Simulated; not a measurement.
SrMg3:

```
CELL_PARAMETERS angstrom
3.56868 0.00000 0.00000
-1.78434 3.09057 0.00000
0.00000 0.00000 10.94239
ATOMIC_POSITIONS crystal
Sr 0.66667 0.33333 0.50000
Mg 0.00000 0.00000 0.77182
Mg 0.00000 0.00000 0.22818
Mg 0.66667 0.33333 0.00000
```

The cell comes from a database or a generator and needn't be the stable form of this composition.

* Program: an electronic-structure code
* Task: single point
* Functional: PBE
* Potentials or basis: built-in PAW
* Cutoff: 420 eV (not typed: the program's choice for these potentials)
* k mesh: 9 × 9 × 3
* Occupations: fermi-dirac, width 0.05 eV
* Spin: no spin polarisation

On this cell: pressure 0.0 GPa; largest force 0.067 eV/Å; band gap on the k mesh none (metal or under the smearing width).

The same run follows on a disturbed copy (atoms moved at random, drawn with an rms of 0.05 Å):

```
CELL_PARAMETERS angstrom
3.56868 0.00000 0.00000
-1.78434 3.09057 0.00000
0.00000 0.00000 10.94239
ATOMIC_POSITIONS crystal
Sr 0.67213 0.33023 0.50066
Mg 0.00359 0.99873 0.77348
Mg 0.00601 0.01661 0.22300
Mg 0.66618 0.32251 0.00117
```

Question: What does the disturbed cell give?

Answer: The energy (extrapolated to zero smearing) moves by +0.9 meV/atom; pressure 0.0 GPa; largest force 0.105 eV/Å; band gap on the k mesh none (metal or under the smearing width).

Forces in eV/Å, atoms in the order of the input:
```
Sr  -0.013  0.017 -0.055
Mg   0.004 -0.011  0.046
Mg   0.023 -0.050  0.090
Mg  -0.014  0.043 -0.081
```

Stress tensor (GPa, compression positive):
```
 0.45 -0.06  0.01
-0.06  0.18 -0.03
 0.01 -0.03 -0.48
```

Timing: of two timed runs behind this (PBE single point; inputs of 4 atoms), the shorter took 5.3 s of wall time and the longer 24 s, on 2 threads of Intel Xeon at 2.5 GHz (Skylake/Cascade Lake). Launch command: `dft run input.yaml --threads 2 --pin off --max-ram 5120MiB --backend cpu --events-out ev --progress --plain --runs-dir out`. The hosts were shared, and the program was a development build.
